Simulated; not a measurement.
**GaIr: stress in a strained cell**

GaIr is deformed so: equal xx and yy strain of -2 %. What stress and forces result, by LAPW, PAW and all-electron datasets made for the crystal?

Computed with an electronic-structure code (DFT PBEsol, scalar-relativistic, unless a step's input says otherwise).

**1. The structure to begin with**

The structure is cubic, space group Pm-3m (No. 221). Conventional cell: a = 3.004 Å, b = 3.004 Å, c = 3.004 Å, α = 90.00°, β = 90.00°, γ = 90.00°. Around Ga (site symmetry m-3m) lie 8 Ir at 2.60 Å. Ir (site symmetry m-3m) is surrounded by 8 Ga at 2.60 Å.

As a file:

```
Ga Ir
1.0
     3.00400    0.00000    0.00000
     0.00000    3.00400    0.00000
     0.00000    0.00000    3.00400
Ga Ir
1 1
Direct
  0.00000 0.00000 0.00000
  0.50000 0.50000 0.50000
```

Atoms are numbered in the order of the input: Ga1, Ir2.

**2. The deformed structure**

Space group Pm-3m before, P4/mmm after.

**3. LAPW, all electrons**

File input.yaml:

```yaml
crystal:
  lattice:
    - [2.94392, 0.0, 0.0]
    - [0.0, 2.94392, 0.0]
    - [0.0, 0.0, 3.004]
  atoms:
    - { symbol: Ga, position: [0.0, 0.0, 0.0] }
    - { symbol: Ir, position: [0.5, 0.5, 0.5] }
kpoints:
  mp_grid: { grid: [12, 12, 12] }
  band_path:
    path:
      - [0.0, 0.0, 0.0]
      - [0.0, 0.5, 0.0]
      - [0.5, 0.5, 0.0]
      - [0.0, 0.0, 0.0]
      - [0.0, 0.0, 0.5]
      - [0.0, 0.5, 0.5]
      - [0.5, 0.5, 0.5]
      - [0.0, 0.0, 0.5]
      - [0.0, 0.5, 0.0]
    npoints: 5
scf:
  occupations: { method: fermi_dirac, width: 0.05 }
hamiltonian:
  xc: pbesol
  pseudopotentials: { kind: all_electron, lapw: { basis_error: 0.00025 } }
output:
  forces: true
  stress: true
  eigenvalues: true
```

The run is started by

```console
dft run input.yaml --threads 1 --pin off --max-ram 3072MiB --backend cpu --events-out ev --progress --plain --runs-dir out
```

The log of the run, cut to the lines that bear on the results:

```text
LAPW: plane waves up to 9.634 Å⁻¹, error target 2.5e-4 eV per atom; small_component_spin mean_spin; Ga in spheres of 1.252 Å, 21 of its electrons in bands, Dirac shells []; Ir in spheres of 1.315 Å, 47 of its electrons in bands, Dirac shells []
[...]
Pseudopotentials: kind: all_electron
Pseudopotential: Ga, LAPW, valence charge 21, Koelling and Harmon's equation, gaussian nucleus
Pseudopotential: Ir, LAPW, valence charge 47, Koelling and Harmon's equation, gaussian nucleus
Functional definition: PBEsol
[...]
Crystal: 2 atoms, lattice volume = 26.035 Å³
Basis set: ecut = 353.62119378920255 eV, 405 PW (Γ), exchange–correlation at level 2
Bands: 41, of which v1, the nominal top of the filled ones, is band 34 counted from 1 (33 counted from 0)
Symmetry: 16 space group operations
Space group: P4/mmm (ITA 123), of the structure as read, at distance tolerance 3.0e-5 Å
k-points: 196 of 1728
[...]
SCF iter   1: F=—  HF=-537750.773236 eV  |F-HF|=—  |Δ(HF+E_count)|=         —  Δρ=3.06e-2  dr2=3.45e-1  ethr=5.08e-4  ⟨swp⟩=2.7  Hψ=49389  notcnv=0
[...]
the basis was enlarged: its passes take 850.0 KiB over the memory plan, 1 of 1 planned eigensolver slots
[...]
SCF iter  10: F=-537750.498891 eV  HF=-537750.498891 eV  |F-HF|=2.49e-8  |Δ(HF+E_count)|=   4.98e-8  Δρ=1.22e-5  dr2=4.16e-8  ethr=3.01e-10  ⟨swp⟩=2.0  Hψ=23202  notcnv=0
[...]
NSCF: frozen V_eff on 41 k-points
SCF converged after 10 iterations
Free energy (F): -537750.498891 eV
[...]
E sigma→0 (E₀):  -537750.495748 eV
Entropy (-TS):   -0.006286 eV (-3.143 meV/atom)
Fermi energy:    26.923121 eV
[...]
--- Forces (eV/Å), atoms counted from 1 ---
  atom   1  Ga     0.00000000     0.00000000     0.00000000
  atom   2  Ir    -0.00000000     0.00000000     0.00000000
[...]
--- Stress (GPa, compression-positive) ---
       15.935818       0.000000       0.000000
        0.000000      15.935818       0.000000
        0.000000       0.000000      15.333337
  P = ⅓ Tr σ = 15.7350 GPa (157.350 kbar)
--- Band table (eV; the first three rows and the last of 196) ---
[...]
```

It took 87 s on 1 thread of Arm Neoverse V2, shared host; peak memory 1 GiB.

This run gives: pressure 15.73 GPa; no gap.

**4. PAW on the default files**

File input.yaml:

```yaml
crystal:
  lattice:
    - [2.94392, 0.0, 0.0]
    - [0.0, 2.94392, 0.0]
    - [0.0, 0.0, 3.004]
  atoms:
    - { symbol: Ga, position: [0.0, 0.0, 0.0] }
    - { symbol: Ir, position: [0.5, 0.5, 0.5] }
kpoints:
  mp_grid: { grid: [12, 12, 12] }
scf:
  occupations: { method: fermi_dirac, width: 0.05 }
hamiltonian:
  xc: pbesol
  pseudopotentials: { kind: paw }
output:
  forces: true
  stress: true
  eigenvalues: true
  efg: { contact_densities: true }
```

The run is started by

```console
dft run input.yaml --threads 1 --pin off --max-ram 3072MiB --backend cpu --events-out ev --progress --plain --runs-dir out
```

The log of the run, cut to the lines that bear on the results:

```text
Ir: output.efg is read without spin–orbit coupling, which moves field gradients at and beside such atoms by some per cent and up to a factor of two; PAW files take it under magnetization.noncollinear and magnetization.spin_orbit
[...]
Pseudopotentials: kind: paw
Pseudopotential: Ga, paw, valence charge 13, recommended cutoff 420 eV (normal)
Pseudopotential: Ir, paw, valence charge 17, recommended cutoff 420 eV (normal)
[... 1 set-up line as earlier in the session ...]
[...]
Crystal: 2 atoms, lattice volume = 26.035 Å³
Basis set: ecut = 420 eV, 487 PW (Γ), exchange–correlation on 40×40×48 points (8 copies of the dense FFT grid, shifted against one another)
Bands: 19, of which v1, the nominal top of the filled ones, is band 15 counted from 1 (14 counted from 0)
[... 2 set-up lines as earlier in the session ...]
k-points: 196 of 1728
[...]
  atom   1  Ga    -0.00000000    -0.00000000     0.00000000
  atom   2  Ir     0.00000000     0.00000000     0.00000000
[...]
--- Stress (GPa, compression-positive) ---
       15.885863       0.000000       0.000000
        0.000000      15.885863       0.000000
        0.000000       0.000000      15.284084
  P = ⅓ Tr σ = 15.6853 GPa (156.853 kbar)
--- PAW observables at the nuclei: V_zz in 10²¹ V/m², potentials from the cell's mean, atoms counted from 1 ---
  atom   1  Ga V_zz =    -0.436686   η = 0.0000   by run symmetry: allowed
            electrostatic potential = -4147.692419 V   contact ρ = 187037.165030 e/Å³
  atom   2  Ir V_zz =    +3.280619   η = 0.0000   by run symmetry: allowed
            electrostatic potential = -15793.548616 V   contact ρ = 11151993.809226 e/Å³
--- Band table (eV; the first three rows and the last of 196) ---
  k-point 0: bands = ["-70.6190", "-27.4812", "-27.4704", "-27.4704", "6.2549", "6.2725", "6.5672", "6.5672", "6.5778", "8.5324", "16.4398", "16.4940", "20.4751", "20.4751", "20.5985", "25.4407", "26.0732", "26.0732", "32.0495"]
[...]
```

Run time: 5.6 s. Hardware: 1 thread of Arm Neoverse V2, shared host; peak memory 0.43 GiB.

This run gives: pressure 15.69 GPa; no gap; Vzz Ga1 -0.44 (η = 0.00), Ir2 3.28 (η = 0.00) (10²¹ V/m²).

**5. Datasets made for this crystal**

Changes to input.yaml since step 4:

```diff
@@ -14,3 +14,3 @@
   xc: pbesol
-  pseudopotentials: { kind: paw }
+  pseudopotentials: { kind: all_electron, datasets: crystal }
 output:
```

The run is started by

```console
dft run input.yaml --threads 1 --pin off --max-ram 3072MiB --backend cpu --events-out ev --progress --plain --runs-dir out
```

The log of the run, cut to the lines that bear on the results:

```text
[...]
band count auto-derived: 24 (N_el = 38.0; filled up to band 19; 23 by the electrons, moments and atoms)
Ir: output.efg is read without spin–orbit coupling, which moves field gradients at and beside such atoms by some per cent and up to a factor of two; PAW files take it under magnetization.noncollinear and magnetization.spin_orbit
[...]
[... 1 set-up line as earlier in the session ...]
Pseudopotential: Ga, paw, valence charge 21, recommended cutoff 320 eV (normal), Koelling and Harmon's equation, gaussian nucleus
Pseudopotential: Ir, paw, valence charge 31, recommended cutoff 320 eV (normal), Koelling and Harmon's equation, gaussian nucleus
[... 1 set-up line as earlier in the session ...]
[...]
Crystal: 2 atoms, lattice volume = 26.035 Å³
Basis set: ecut = 320 eV, 341 PW (Γ), exchange–correlation on 36×36×36 points (8 copies of the dense FFT grid, shifted against one another)
[...]
--- Forces (eV/Å), atoms counted from 1 ---
  atom   1  Ga    -0.00000000     0.00000000     0.00000000
  atom   2  Ir     0.00000000    -0.00000000     0.00000000
[...]
--- Stress (GPa, compression-positive) ---
       15.938060       0.000000       0.000000
        0.000000      15.938060       0.000000
        0.000000       0.000000      15.333913
  P = ⅓ Tr σ = 15.7367 GPa (157.367 kbar)
  It holds what live shells' own plane waves past their cutoff add
--- PAW observables at the nuclei: V_zz in 10²¹ V/m², potentials from the cell's mean, atoms counted from 1 ---
  atom   1  Ga V_zz =    -0.440545   η = 0.0000   by run symmetry: allowed
            electrostatic potential = -4145.969549 V   contact ρ = 187105.157931 e/Å³
  atom   2  Ir V_zz =    +3.209545   η = 0.0000   by run symmetry: allowed
            electrostatic potential = -15790.502134 V   contact ρ = 11145627.687401 e/Å³
--- Band table (eV; the first three rows and the last of 196) ---
[... band rows left out ...]
[...]
```

It took 58 s on 1 thread of Arm Neoverse V2, shared host; peak memory 1.2 GiB.

This run gives: pressure 15.74 GPa; no gap; Vzz Ga1 -0.44 (η = 0.00), Ir2 3.21 (η = 0.00) (10²¹ V/m²).

**6. Side by side**

Stress (GPa, compression positive):

```
          method     xx     yy     zz    yz    xz    xy
            LAPW  15.94  15.94  15.33  0.00  0.00  0.00
             PAW  15.89  15.89  15.28  0.00  0.00  0.00
crystal datasets  15.94  15.94  15.33  0.00  0.00  0.00
```

| method | pressure (GPa) | Vzz Ga1 (10²¹ V/m²) | Vzz Ir2 (10²¹ V/m²) | SCF cycles, all passes |
| --- | --- | --- | --- | --- |
| LAPW | 15.73 | – | – | 10 |
| PAW | 15.69 | -0.44 | 3.28 | 6 |
| crystal datasets | 15.74 | -0.44 | 3.21 | 14 |

**7. Outcome**

```
                                 quantity                                              value
                                 pressure  LAPW 15.73, PAW 15.69, crystal datasets 15.74 GPa
largest shear or deviatoric stress (LAPW)                                           0.40 GPa
```

**Reading.** The largest part of the stress beyond the pressure is 0.40 GPa in size, in the zz component; the atoms are carried along and not relaxed. No run of the undeformed cell stands beside it, so the pressure holds what the given cell had before the change. PAW: stress within 0.05 GPa of LAPW. Crystal datasets: stress within 0.01 GPa of LAPW. Spin-orbit coupling is left out, though the cell holds Ir; in elements this heavy it can shift bands and gaps by tenths of an eV.
